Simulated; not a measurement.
# Ta2Si: scans of the energy surface, part 2 of 3

The task, for Ta2Si: break the symmetry and see whether a relaxation comes back.

DFT PBEsol, scalar-relativistic, plane waves, PAW.

### 5 Relaxation of the disturbed structure

input.yaml, as its differences from that of step 4:

```diff
@@ -24 +24,10 @@
   eigenvalues: true
+  write_density: true
+  write_potential: true
+  elf: true
+  volumetric_format: npy
+relax:
+  adjacent_minimum: "off"
+  f_tol: 0.01
+  max_steps: 80
+  cell: { stress_tol: 0.1 }
```

Launch:

```
$ dft run input.yaml --threads 2 --pin off --max-ram 5120MiB --backend cpu --events-out ev --progress --plain --runs-dir out
```

The program printed:

```text
Warning: RAYON_NUM_THREADS=2 ignored (pool sized by the plan → 2); use --threads N
Engine: dft, x86_64-unknown-linux-gnu
[... 4 set-up lines as earlier in the session ...]
  exchange = pbesol_x
  correlation = pbesol_c
Crystal: 6 atoms, lattice volume = 97.434 Å³
Basis set: ecut = 420 eV, 1925 PW (Γ), exchange–correlation on 72×72×72 points (8 copies of the dense FFT grid, shifted against one another)
Bands: 36, of which v1, the nominal top of the filled ones, is band 30 counted from 1 (29 counted from 0)
Symmetry: 1 space group operations
Space group: P1 (ITA 1), of the structure as read, at distance tolerance 4.6e-5 Å
k-points: 504 of 1000 (time reversal used)
Non-local potential: Ta, projectors of the file, l = 0: 3, l = 1: 2, l = 2: 2, l = 3: 1
Non-local potential: Si, projectors of the file, l = 0: 2, l = 1: 2, l = 2: 2
PAW form: soft (Blöchl's): semilocal exchange-correlation on the pseudo side does not see the compensation charge
PAW frozen core: Ta, regenerated for the run's functional, and the local potential with it (the file was generated under x = pbe(κ = 0.804, μ = 0.2195149727645171), c = pbe(β = 0.06672455060314922))
PAW frozen core: Si, regenerated for the run's functional, and the local potential with it (the file was generated under x = pbe(κ = 0.804, μ = 0.2195149727645171), c = pbe(β = 0.06672455060314922))
PAW one-centre angular grid: Ta, 590 points (default); XC on 64 Gauss nodes
PAW one-centre angular grid: Si, 110 points (default); XC on 64 Gauss nodes
Initial density: superposition of atomic densities (neutral atoms: chi_scale 0, normalization atom), corrected by the library's trained network
Initial wavefunctions: pseudopotential atomic-orbital guess
Functional: x = pbesol(κ = 0.804, μ = 0.12345679012345678), c = pbesol(β = 0.046)
SCF iter   1: F=—  HF=-40472.533407 eV  |F-HF|=—  |Δ(HF+E_count)|=         —  Δρ=3.57e-3  dr2=9.29e-3  ethr=1.77e-3  ⟨swp⟩=5.3  Hψ=75235  notcnv=0
preconditioner: auto → Kerker (q_TF=auto, 2.517 Å⁻¹)  [metal: Δε(μ)=0.005 eV  Ē_g=5.382 eV  σ=0.150 eV  W_gap=0.02  n_scr=18 (ndim 8)  ℏωp=19.9 eV  f_vac=0.000  D(μ)=3.15/eV (n_scr^D=16)]
SCF iter   2: F=—  HF=-40472.532127 eV  |F-HF|=—  |Δ(HF+E_count)|=   1.28e-3  Δρ=2.13e-3  dr2=3.24e-3  ethr=1.55e-5  ⟨swp⟩=2.4  Hψ=31637  notcnv=0  defer=1
SCF iter   3: F=—  HF=-40472.531585 eV  |F-HF|=—  |Δ(HF+E_count)|=   5.41e-4  Δρ=2.59e-4  dr2=9.21e-5  ethr=5.41e-6  ⟨swp⟩=2.0  Hψ=24708  notcnv=0  defer=1
SCF iter   4: F=—  HF=-40472.531570 eV  |F-HF|=—  |Δ(HF+E_count)|=   1.48e-5  Δρ=9.55e-5  dr2=1.00e-5  ethr=1.53e-7  ⟨swp⟩=2.0  Hψ=24851  notcnv=0  defer=1
SCF iter   5: F=—  HF=-40472.531568 eV  |F-HF|=—  |Δ(HF+E_count)|=   2.14e-6  Δρ=1.77e-5  dr2=5.96e-7  ethr=1.67e-8  ⟨swp⟩=2.0  Hψ=24995  notcnv=0  defer=1
SCF iter   6: F=-40472.531568 eV  HF=-40472.531568 eV  |F-HF|=4.14e-8  |Δ(HF+E_count)|=   8.79e-8  Δρ=5.79e-6  dr2=5.54e-8  ethr=1.67e-10  ⟨swp⟩=13.0  Hψ=130754  notcnv=0
SCF 1 converged in 6 iterations: F = -40472.531568 eV  dr2 = 5.54e-8
relax step   1: F+E_penalty+E_count = -40472.53156812 eV  Δ(F+E_penalty+E_count) = +0.000e0 eV  max|allowed force component| = 5.414e-1 eV/Å  Δτ_max = 0.0000 Å  P = -5.467 GPa  Ω = 97.434 Å³  (6 SCF iters, dr2 threshold 1.00e-7 eV, accepted)
Crystal: 6 atoms, lattice volume = 90.670 Å³
Basis set: ecut = 420 eV, 1767 PW (Γ), exchange–correlation on 72×72×72 points (8 copies of the dense FFT grid, shifted against one another)
Initial density: handed on by an earlier stage of this run
Initial wavefunctions: those handed on with the density
iter 1 solved again at ethr=1.83e-4 eV; its pass at ethr=3.10e-3 eV (dr2=1.10e-1 eV) is discarded
SCF iter   1: F=—  HF=-40472.422205 eV  |F-HF|=—  |Δ(HF+E_count)|=         —  Δρ=1.04e-2  dr2=1.11e-1  ethr=1.83e-4  ⟨swp⟩=1.0  Hψ=109634  notcnv=0
preconditioner: auto → Kerker (q_TF=auto, 2.547 Å⁻¹)  [metal: Δε(μ)=0.001 eV  Ē_g=5.645 eV  σ=0.150 eV  W_gap=0.00  n_scr=18 (ndim 8)  ℏωp=20.6 eV  f_vac=0.000  D(μ)=3.81/eV (n_scr^D=34)]
SCF iter   2: F=—  HF=-40472.401603 eV  |F-HF|=—  |Δ(HF+E_count)|=   2.06e-2  Δρ=5.92e-3  dr2=3.62e-2  ethr=1.83e-4  ⟨swp⟩=1.0  Hψ=18144  notcnv=0
SCF iter   3: F=—  HF=-40472.390809 eV  |F-HF|=—  |Δ(HF+E_count)|=   1.08e-2  Δρ=9.94e-4  dr2=1.77e-3  ethr=6.03e-5  ⟨swp⟩=2.0  Hψ=23824  notcnv=0
SCF iter   4: F=—  HF=-40472.390467 eV  |F-HF|=—  |Δ(HF+E_count)|=   3.42e-4  Δρ=3.48e-4  dr2=1.17e-4  ethr=2.94e-6  ⟨swp⟩=2.0  Hψ=24262  notcnv=0
SCF iter   5: F=—  HF=-40472.390445 eV  |F-HF|=—  |Δ(HF+E_count)|=   2.13e-5  Δρ=7.14e-5  dr2=1.03e-5  ethr=1.96e-7  ⟨swp⟩=2.0  Hψ=25274  notcnv=0
SCF iter   6: F=-40472.390443 eV  HF=-40472.390444 eV  |F-HF|=3.74e-7  |Δ(HF+E_count)|=   1.66e-6  Δρ=2.17e-5  dr2=5.65e-7  ethr=1.00e-9  ⟨swp⟩=10.5  Hψ=147193  notcnv=0
SCF 2 converged in 6 iterations: F = -40472.390443 eV  dr2 = 5.65e-7
relax step   2: F+E_penalty+E_count = -40472.39044347 eV  Δ(F+E_penalty+E_count) = +1.411e-1 eV  max|allowed force component| = 8.600e-1 eV/Å  Δτ_max = 0.0992 Å  P = +11.351 GPa  Ω = 90.670 Å³  energy of the carried Pulay correction = +2.233e-3 eV  (6 SCF iters, dr2 threshold 6.00e-7 eV, rejected (line search))
Crystal: 6 atoms, lattice volume = 94.982 Å³
Basis set: ecut = 420 eV, 1885 PW (Γ), exchange–correlation on 72×72×72 points (8 copies of the dense FFT grid, shifted against one another)
iter 1 solved again at ethr=9.85e-5 eV; its pass at ethr=3.10e-3 eV (dr2=5.91e-2 eV) is discarded
SCF iter   1: F=—  HF=-40472.653706 eV  |F-HF|=—  |Δ(HF+E_count)|=         —  Δρ=7.03e-3  dr2=5.90e-2  ethr=9.85e-5  ⟨swp⟩=1.0  Hψ=107782  notcnv=0
preconditioner: auto → Kerker (q_TF=auto, 2.527 Å⁻¹)  [metal: Δε(μ)=0.004 eV  Ē_g=5.501 eV  σ=0.150 eV  W_gap=0.01  n_scr=18 (ndim 8)  ℏωp=20.2 eV  f_vac=0.000  D(μ)=3.20/eV (n_scr^D=16)]
SCF iter   2: F=—  HF=-40472.643969 eV  |F-HF|=—  |Δ(HF+E_count)|=   9.74e-3  Δρ=4.05e-3  dr2=2.05e-2  ethr=9.84e-5  ⟨swp⟩=1.0  Hψ=18147  notcnv=0
SCF iter   3: F=—  HF=-40472.638355 eV  |F-HF|=—  |Δ(HF+E_count)|=   5.61e-3  Δρ=5.79e-4  dr2=6.02e-4  ethr=3.42e-5  ⟨swp⟩=2.0  Hψ=23820  notcnv=0
SCF iter   4: F=—  HF=-40472.638245 eV  |F-HF|=—  |Δ(HF+E_count)|=   1.11e-4  Δρ=2.33e-4  dr2=6.25e-5  ethr=1.00e-6  ⟨swp⟩=2.0  Hψ=24240  notcnv=0
SCF iter   5: F=—  HF=-40472.638234 eV  |F-HF|=—  |Δ(HF+E_count)|=   1.12e-5  Δρ=4.03e-5  dr2=2.62e-6  ethr=1.04e-7  ⟨swp⟩=2.0  Hψ=24948  notcnv=0
SCF iter   6: F=—  HF=-40472.638233 eV  |F-HF|=—  |Δ(HF+E_count)|=   9.73e-7  Δρ=1.56e-5  dr2=5.30e-7  ethr=4.36e-9  ⟨swp⟩=2.0  Hψ=24875  notcnv=0
SCF iter   7: F=—  HF=-40472.638233 eV  |F-HF|=—  |Δ(HF+E_count)|=   7.99e-8  Δρ=3.43e-6  dr2=1.26e-8  ethr=8.84e-10  ⟨swp⟩=2.0  Hψ=22302  notcnv=0
SCF iter   8: F=—  HF=-40472.638233 eV  |F-HF|=—  |Δ(HF+E_count)|=   3.79e-9  Δρ=4.85e-7  dr2=2.76e-10  ethr=2.10e-11  ⟨swp⟩=2.0  Hψ=24923  notcnv=0
SCF iter   9: F=-40472.638233 eV  HF=-40472.638233 eV  |F-HF|=1.46e-11  |Δ(HF+E_count)|=  3.64e-11  Δρ=7.98e-8  dr2=9.19e-12  ethr=1.00e-12  ⟨swp⟩=7.4  Hψ=92969  notcnv=0
SCF 3 converged in 9 iterations: F = -40472.638233 eV  dr2 = 9.19e-12
relax step   3: F+E_penalty+E_count = -40472.63823258 eV  Δ(F+E_penalty+E_count) = -1.067e-1 eV  max|allowed force component| = 6.618e-2 eV/Å  Δτ_max = 0.0304 Å  P = -0.121 GPa  Ω = 94.982 Å³  energy of the carried Pulay correction = +7.913e-4 eV  (9 SCF iters, accepted)
Crystal: 6 atoms, lattice volume = 94.905 Å³
Basis set: ecut = 420 eV, 1881 PW (Γ), exchange–correlation on 72×72×72 points (8 copies of the dense FFT grid, shifted against one another)
iter 1 solved again at ethr=1.34e-6 eV; its pass at ethr=3.10e-3 eV (dr2=8.07e-4 eV) is discarded
SCF iter   1: F=—  HF=-40472.639350 eV  |F-HF|=—  |Δ(HF+E_count)|=         —  Δρ=7.11e-4  dr2=7.78e-4  ethr=1.34e-6  ⟨swp⟩=2.0  Hψ=89067  notcnv=0
preconditioner: auto → Kerker (q_TF=auto, 2.528 Å⁻¹)  [metal: Δε(μ)=0.015 eV  Ē_g=5.487 eV  σ=0.150 eV  W_gap=0.06  n_scr=18 (ndim 8)  ℏωp=20.2 eV  f_vac=0.000  D(μ)=3.31/eV (n_scr^D=18)]
SCF iter   2: F=—  HF=-40472.639225 eV  |F-HF|=—  |Δ(HF+E_count)|=   1.25e-4  Δρ=4.12e-4  dr2=2.61e-4  ethr=1.30e-6  ⟨swp⟩=1.0  Hψ=18147  notcnv=0
SCF iter   3: F=—  HF=-40472.639157 eV  |F-HF|=—  |Δ(HF+E_count)|=   6.76e-5  Δρ=7.32e-5  dr2=1.16e-5  ethr=4.36e-7  ⟨swp⟩=2.0  Hψ=22784  notcnv=0
SCF iter   4: F=—  HF=-40472.639154 eV  |F-HF|=—  |Δ(HF+E_count)|=   2.98e-6  Δρ=2.81e-5  dr2=1.08e-6  ethr=1.93e-8  ⟨swp⟩=2.0  Hψ=24222  notcnv=0
SCF iter   5: F=-40472.639154 eV  HF=-40472.639154 eV  |F-HF|=6.43e-8  |Δ(HF+E_count)|=   2.88e-7  Δρ=8.07e-6  dr2=9.21e-8  ethr=5.64e-10  ⟨swp⟩=11.2  Hψ=134006  notcnv=0
SCF 4 converged in 5 iterations: F = -40472.639154 eV  dr2 = 9.21e-8
relax step   4: F+E_penalty+E_count = -40472.63915414 eV  Δ(F+E_penalty+E_count) = -9.216e-4 eV  max|allowed force component| = 2.359e-2 eV/Å  Δτ_max = 0.0074 Å  P = -0.028 GPa  Ω = 94.905 Å³  energy of the carried Pulay correction = +8.167e-4 eV  (5 SCF iters, dr2 threshold 3.38e-7 eV, accepted)
Crystal: 6 atoms, lattice volume = 94.903 Å³
iter 1 solved again at ethr=1.05e-7 eV; its pass at ethr=3.10e-3 eV (dr2=6.31e-5 eV) is discarded
SCF iter   1: F=—  HF=-40472.639277 eV  |F-HF|=—  |Δ(HF+E_count)|=         —  Δρ=1.93e-4  dr2=6.01e-5  ethr=1.05e-7  ⟨swp⟩=2.0  Hψ=80486  notcnv=0
preconditioner: auto → Kerker (q_TF=auto, 2.528 Å⁻¹)  [metal: Δε(μ)=0.012 eV  Ē_g=5.490 eV  σ=0.150 eV  W_gap=0.05  n_scr=18 (ndim 8)  ℏωp=20.2 eV  f_vac=0.000  D(μ)=3.28/eV (n_scr^D=18)]
SCF iter   2: F=—  HF=-40472.639273 eV  |F-HF|=—  |Δ(HF+E_count)|=   4.39e-6  Δρ=1.14e-4  dr2=2.21e-5  ethr=1.00e-7  ⟨swp⟩=1.0  Hψ=18144  notcnv=0
SCF iter   3: F=—  HF=-40472.639265 eV  |F-HF|=—  |Δ(HF+E_count)|=   7.61e-6  Δρ=1.35e-5  dr2=1.70e-7  ethr=3.69e-8  ⟨swp⟩=2.0  Hψ=24171  notcnv=0
SCF iter   4: F=-40472.639265 eV  HF=-40472.639265 eV  |F-HF|=5.28e-9  |Δ(HF+E_count)|=   3.73e-8  Δρ=2.23e-6  dr2=7.26e-9  ethr=5.80e-11  ⟨swp⟩=10.0  Hψ=123559  notcnv=0
SCF 5 converged in 4 iterations: F = -40472.639265 eV  dr2 = 7.26e-9
relax step   5: F+E_penalty+E_count = -40472.63926519 eV  Δ(F+E_penalty+E_count) = -1.111e-4 eV  max|allowed force component| = 4.443e-4 eV/Å  Δτ_max = 0.0017 Å  P = -0.002 GPa  Ω = 94.903 Å³  energy of the carried Pulay correction = +8.171e-4 eV  (4 SCF iters, dr2 threshold 3.48e-8 eV, accepted)
Initial wavefunctions: pseudopotential atomic-orbital guess (no wavefunctions were taken with the density)
iter 1 solved again at ethr=2.31e-7 eV; its pass at ethr=3.10e-3 eV (dr2=1.39e-4 eV) is discarded
SCF iter   1: F=—  HF=-40472.638626 eV  |F-HF|=—  |Δ(HF+E_count)|=         —  Δρ=7.53e-5  dr2=2.66e-7  ethr=2.31e-7  ⟨swp⟩=3.2  Hψ=121276  notcnv=0
preconditioner: auto → Kerker (q_TF=auto, 2.528 Å⁻¹)  [metal: Δε(μ)=0.009 eV  Ē_g=5.489 eV  σ=0.150 eV  W_gap=0.03  n_scr=18 (ndim 8)  ℏωp=20.2 eV  f_vac=0.000  D(μ)=3.28/eV (n_scr^D=18)]
SCF iter   2: F=—  HF=-40472.638630 eV  |F-HF|=—  |Δ(HF+E_count)|=   3.88e-6  Δρ=3.87e-5  dr2=7.00e-8  ethr=4.43e-10  ⟨swp⟩=2.0  Hψ=32737  notcnv=0
SCF iter   3: F=—  HF=-40472.638630 eV  |F-HF|=—  |Δ(HF+E_count)|=   3.00e-8  Δρ=1.23e-6  dr2=1.60e-9  ethr=1.17e-10  ⟨swp⟩=2.9  Hψ=33827  notcnv=0
SCF iter   4: F=—  HF=-40472.638630 eV  |F-HF|=—  |Δ(HF+E_count)|=  2.40e-10  Δρ=5.56e-7  dr2=2.51e-10  ethr=1.00e-12  ⟨swp⟩=8.6  Hψ=97496  notcnv=0
SCF iter   5: F=-40472.638630 eV  HF=-40472.638630 eV  |F-HF|=2.91e-11  |Δ(HF+E_count)|=  7.28e-11  Δρ=1.30e-7  dr2=3.82e-11  ethr=1.00e-12  ⟨swp⟩=6.4  Hψ=86914  notcnv=0
SCF 6 converged in 5 iterations: F = -40472.638630 eV  dr2 = 3.82e-11
relax step   6: F+E_penalty+E_count = -40472.63862969 eV  Δ(F+E_penalty+E_count) = +6.355e-4 eV  max|allowed force component| = 4.205e-4 eV/Å  Δτ_max = 0.0000 Å  P = -0.012 GPa  Ω = 94.903 Å³  stress off target by 1.95e-2 GPa  SCF on the basis re-selected at this cell (its energy is not comparable with the rows above)  (5 SCF iters)
basis re-selected at this cell: Δ(F+E_penalty+E_count) = +6.355e-4 eV, ΔP = -0.010 GPa vs the last step (what re-selecting the basis moved, of the pressure what is left beyond the Pulay correction that the steps carried, after the strain that the cell walked since its last selection, with what the two solves' SCF thresholds leave and, on support functions, any second-order correction that the steps lacked; it is no measure of the basis error at this ecutwfc). This SCF's stress stands 1.95e-2 GPa from its target on what of the cell is left free (relax.cell.stress_tol is 1.00e-1 GPa) and its largest allowed force component is 4.21e-4 eV/Å (relax.f_tol is 1.00e-2 eV/Å): within both
SCF converged after 5 iterations
Free energy (F): -40472.638630 eV
Harris-Foulkes:  -40472.638630 eV  (|F-HF|=2.91e-11)
Internal energy: -40472.601684 eV  (E = F + TS)
E sigma→0 (E₀):  -40472.620157 eV
Entropy (-TS):   -0.036945 eV (-6.158 meV/atom)
Fermi energy:    17.695964 eV
--- Per-component energies (eV) ---
  E_band       = -408.399611
  E_kinetic    = 1555.848748
  E_local      = -2466.555169  (includes V_loc(G=0)·N_el)
  E_nonlocal   = 119.953937
  E_hartree    = 883.185621
  E_xc         = -983.690767
  E_vxc        = -917.147540  (∫ρ·V_xc dr)
  E_paw        = -34088.725340  (= ΣΔE_a)
  E_vpaw       = -466.871431  (= ΣTr[D̂ρ^β])
  E_aug_tail   = 0.000539  (compensation charges beyond the density's cutoff)
  E_ewald      = -5493.536961
  E_core_change = 0.917707  (= ΣΔE_core)
  E_smearing   = -0.036945  (= −TS)
  E_closure    = 0.000000  (closes the sum)
  Σ components = -40472.638630   (vs F -40472.638630, Δ=0.00e0)
--- Forces (eV/Å), atoms counted from 1 ---
  atom   1  Ta    -0.00021135     0.00041959     0.00012654
  atom   2  Ta    -0.00031919    -0.00039852    -0.00006535
  atom   3  Ta     0.00024185    -0.00036164     0.00016530
  atom   4  Ta     0.00032738     0.00042051    -0.00020029
  atom   5  Si    -0.00010995    -0.00008386     0.00025307
  atom   6  Si     0.00007124     0.00000388    -0.00027925
  max |Σ_I F_I| component: 3.35e-8 eV/Å
--- Stress (GPa, compression-positive) ---
       -0.011008       0.003614       0.007615
        0.003614      -0.016008       0.000344
        0.007615       0.000344      -0.008314
  P = ⅓ Tr σ = -0.0118 GPa (-0.118 kbar)
--- Band table (eV; the first three rows and the last of 504) ---
  k-point 0: bands = ["-50.0140", "-49.9730", "-49.9286", "-49.9286", "-16.7463", "-16.7387", "-16.7386", "-16.6820", "-16.6820", "-16.6566", "-16.6380", "-16.5209", "-16.4046", "-16.1449", "-16.1167", "-16.1166", "5.5996", "10.1922", "12.7167", "12.9027", "13.4020", "13.4022", "15.1409", "15.1410", "15.1587", "15.1590", "15.1740", "15.6781", "17.8947", "17.9050", "18.6120", "19.0378", "19.0379", "19.2947", "19.2951", "19.4071"]
  k-point 1: bands = ["-50.0125", "-49.9729", "-49.9302", "-49.9286", "-16.7705", "-16.7392", "-16.7188", "-16.6937", "-16.6822", "-16.6391", "-16.6301", "-16.5274", "-16.3896", "-16.1479", "-16.1316", "-16.1173", "5.6853", "10.2485", "12.4526", "12.4924", "13.6390", "13.8088", "14.9300", "15.0470", "15.1233", "15.1547", "15.2607", "15.7014", "17.6774", "17.9371", "18.5165", "18.6696", "18.8935", "19.4021", "19.7591", "19.7848"]
  k-point 2: bands = ["-50.0084", "-49.9726", "-49.9347", "-49.9286", "-16.7841", "-16.7368", "-16.7203", "-16.7085", "-16.6829", "-16.6140", "-16.6015", "-16.5435", "-16.3529", "-16.1710", "-16.1570", "-16.1191", "5.9271", "10.4070", "11.8162", "12.1478", "13.9729", "13.9938", "14.7821", "14.9932", "15.1243", "15.1730", "15.4045", "15.4776", "17.5097", "18.0441", "18.2494", "18.3216", "18.5193", "19.7973", "20.2406", "20.5807"]
  k-point 503: bands = ["-49.9653", "-49.9652", "-49.9580", "-49.9559", "-16.9066", "-16.8550", "-16.7388", "-16.6441", "-16.6441", "-16.5525", "-16.4790", "-16.4283", "-16.2535", "-16.2535", "-16.2255", "-16.2255", "7.7083", "10.4637", "11.3394", "11.3395", "11.9424", "14.0239", "14.0240", "14.4072", "15.4155", "16.2215", "16.6327", "16.6509", "16.6911", "16.6912", "17.4694", "17.9134", "18.4070", "18.4071", "20.3994", "21.1860"]
--- Relaxed structure (5 steps of the walk, 4 accepted, 1 SCFs on fresh bases) ---
  F+E_penalty+E_count = -40472.63862969 eV   max|allowed force component| = 4.205e-4 eV/Å   (the final SCF, on the basis selected at the relaxed cell)
  cell:  # Å, volume = 94.9035 Å³
    - [-3.0683322785141947, 3.068340248577752, 2.5203026009215144]
    - [3.068198568411057, -3.068340366442013, 2.520125710298163]
    - [3.068250254412255, 3.0682575274491826, -2.5203032100338567]
  atoms:
    - { symbol: Ta, position: [0.6630278869394786, 0.8369827254359696, 0.49999868837622696] }
    - { symbol: Ta, position: [0.8369779463716107, 0.33698384490229133, 0.1739500594243911] }
    - { symbol: Ta, position: [0.33696820967100155, 0.1630139454540815, 0.5000010537660714] }
    - { symbol: Ta, position: [0.16302494556063582, 0.6630188996127423, 0.8260493475150118] }
    - { symbol: Si, position: [0.2500005434303636, 0.2499971792606844, 7.630214196255838e-6] }
    - { symbol: Si, position: [0.75000046812691, 0.7500034053342302, -6.779295898225936e-6] }
```

Wall time 2.9 min (2 threads of AMD EPYC 9R45 (Zen 5), shared host); peak memory 1.5 GiB.

Relaxation path:

```csv
step,energy from step 1 (eV/cell),largest force component (eV/Å),pressure (GPa),volume (Å³)
1,0.0000,0.5414,-5.47,97.43
2,0.1411,0.8600,11.35,90.67
3,-0.1067,0.0662,-0.12,94.98
4,-0.1076,0.0236,-0.03,94.90
5,-0.1077,0.0004,0.00,94.90
6,-0.1071,0.0004,-0.01,94.90
```

Step 1 is the start. Step 6 repeats the geometry before it on a plane-wave basis chosen anew for that cell, so its energy need not be comparable with the rows above. Step 2 was tried and not accepted.

|  | before | after | change |
| --- | --- | --- | --- |
| a (Å) | 5.127 | 5.018 | -2.1 % |
| b (Å) | 5.058 | 5.018 | -0.8 % |
| c (Å) | 5.082 | 5.018 | -1.3 % |
| α (°) | 104.47 | 104.61 | +0.1 % |
| β (°) | 104.82 | 104.61 | -0.2 % |
| γ (°) | 120.69 | 119.70 | -0.8 % |
| volume (Å³/atom) | 16.24 | 15.82 | -2.6 % |
| shortest distance (Å) | 2.518 | 2.520 | +0.1 % |
| space group (0.01 Å) | P1 | I4/mcm | changed |

Axes a, b and c in the maps are those of this run's conventional cell (a, b, c = 6.136, 6.137, 5.040 Å).

Density in a lattice plane of the grid's cell (edges 6.14 and 6.14 Å, at 0.000 of the third edge), which holds Ta.

Values in e/Å³, 12 rows by 12 columns:
```
0.35 0.32 0.42 2.35 4.02 2.57 0.42 0.24 0.22 0.23 0.27 0.32
0.29 0.27 0.56 3.90 3.45 4.03 0.57 0.22 0.22 0.34 0.56 0.42
0.37 0.23 0.35 2.05 3.90 2.35 0.37 0.23 0.34 2.05 3.90 2.35
0.57 0.22 0.22 0.35 0.56 0.42 0.29 0.27 0.56 3.90 3.45 4.03
0.42 0.24 0.22 0.23 0.27 0.32 0.35 0.32 0.42 2.35 4.03 2.57
0.33 0.42 0.57 0.37 0.29 0.35 0.39 0.35 0.29 0.37 0.57 0.42
0.42 2.57 4.03 2.35 0.42 0.32 0.35 0.32 0.27 0.23 0.22 0.24
0.57 4.03 3.45 3.90 0.56 0.27 0.29 0.42 0.56 0.35 0.22 0.22
0.37 2.35 3.90 2.05 0.34 0.23 0.37 2.35 3.90 2.05 0.35 0.23
0.29 0.42 0.56 0.34 0.22 0.22 0.57 4.03 3.45 3.90 0.56 0.27
0.35 0.32 0.27 0.23 0.22 0.24 0.42 2.57 4.02 2.35 0.42 0.32
0.39 0.35 0.29 0.37 0.57 0.42 0.33 0.42 0.57 0.37 0.29 0.35
```
Columns run along the first of these edges and rows up along the second, over one cell in 12 and 12 even steps from the bottom left corner. Atoms in the plane (fractional): Ta at (0.84, 0.66), Ta at (0.34, 0.84), Ta at (0.16, 0.34), Ta at (0.66, 0.16).

ELF in the same plane.

Ten even steps from ' ' (0.07) to '@' (0.74):
```
####**==::::++%%%%%%**--::==--::::::--==++**####
****++--..++@@%%**%%@@**::--++++++====----==++**
++++==::::##@@==  ::%%##::::==++==--........::--
::====::::**@@**::++@@##::::====::..--++**++--::
..::==--..==%%@@@@@@@@==..::==--..==%%@@@@@@@@==
::::====::..--++**++--::::====::::**@@**::++@@##
::::==++==--........::--++++==::::##@@==  ::%%##
::--++++++====----==++******++--..++@@%%**%%@@**
::==----::::--==++**########**==::::++%%%%%%**--
==--::::::::..::==**####%%####**==::..::::::::--
::--**%%%%%%++::::==**########**++==--::::----==
::**@@%%**%%@@++..--++******++==----====++++++--
::##%%::  ==@@##::::==++++--::........--==++==::
::##@@++::**@@**::::====::::--++**++--..::====::
..==@@@@@@@@%%==..--==::..==@@@@@@@@%%==..--==::
::::--++**++--..::====::::##@@++::**@@**::::====
++--::........--==++==::::##%%::  ==@@##::::==++
****++==----====++++++--::**@@%%**%%@@++..--++**
######**++==--::::::--==::--**%%%%%%++::::==**##
%%####**==::..::::::::--==--::::::::..::==**####
```
Columns run along the first of these edges and rows up along the second, over one cell in 24 and 20 even steps from the bottom left corner. Atoms in the plane (fractional): Ta at (0.84, 0.66), Ta at (0.34, 0.84), Ta at (0.16, 0.34), Ta at (0.66, 0.16).

Both are smooth fields of the valence electrons: close to the nuclei they are not physical.

Outside the cores ELF peaks at 0.75 beside Si, off the lines to its neighbours, 1.0 Å from Si; 0.62 in the shell around Si, 1.1 Å from Si; 0.60 between the atoms, 1.8 Å from Ta.

(Continued in part 3 of 3.)
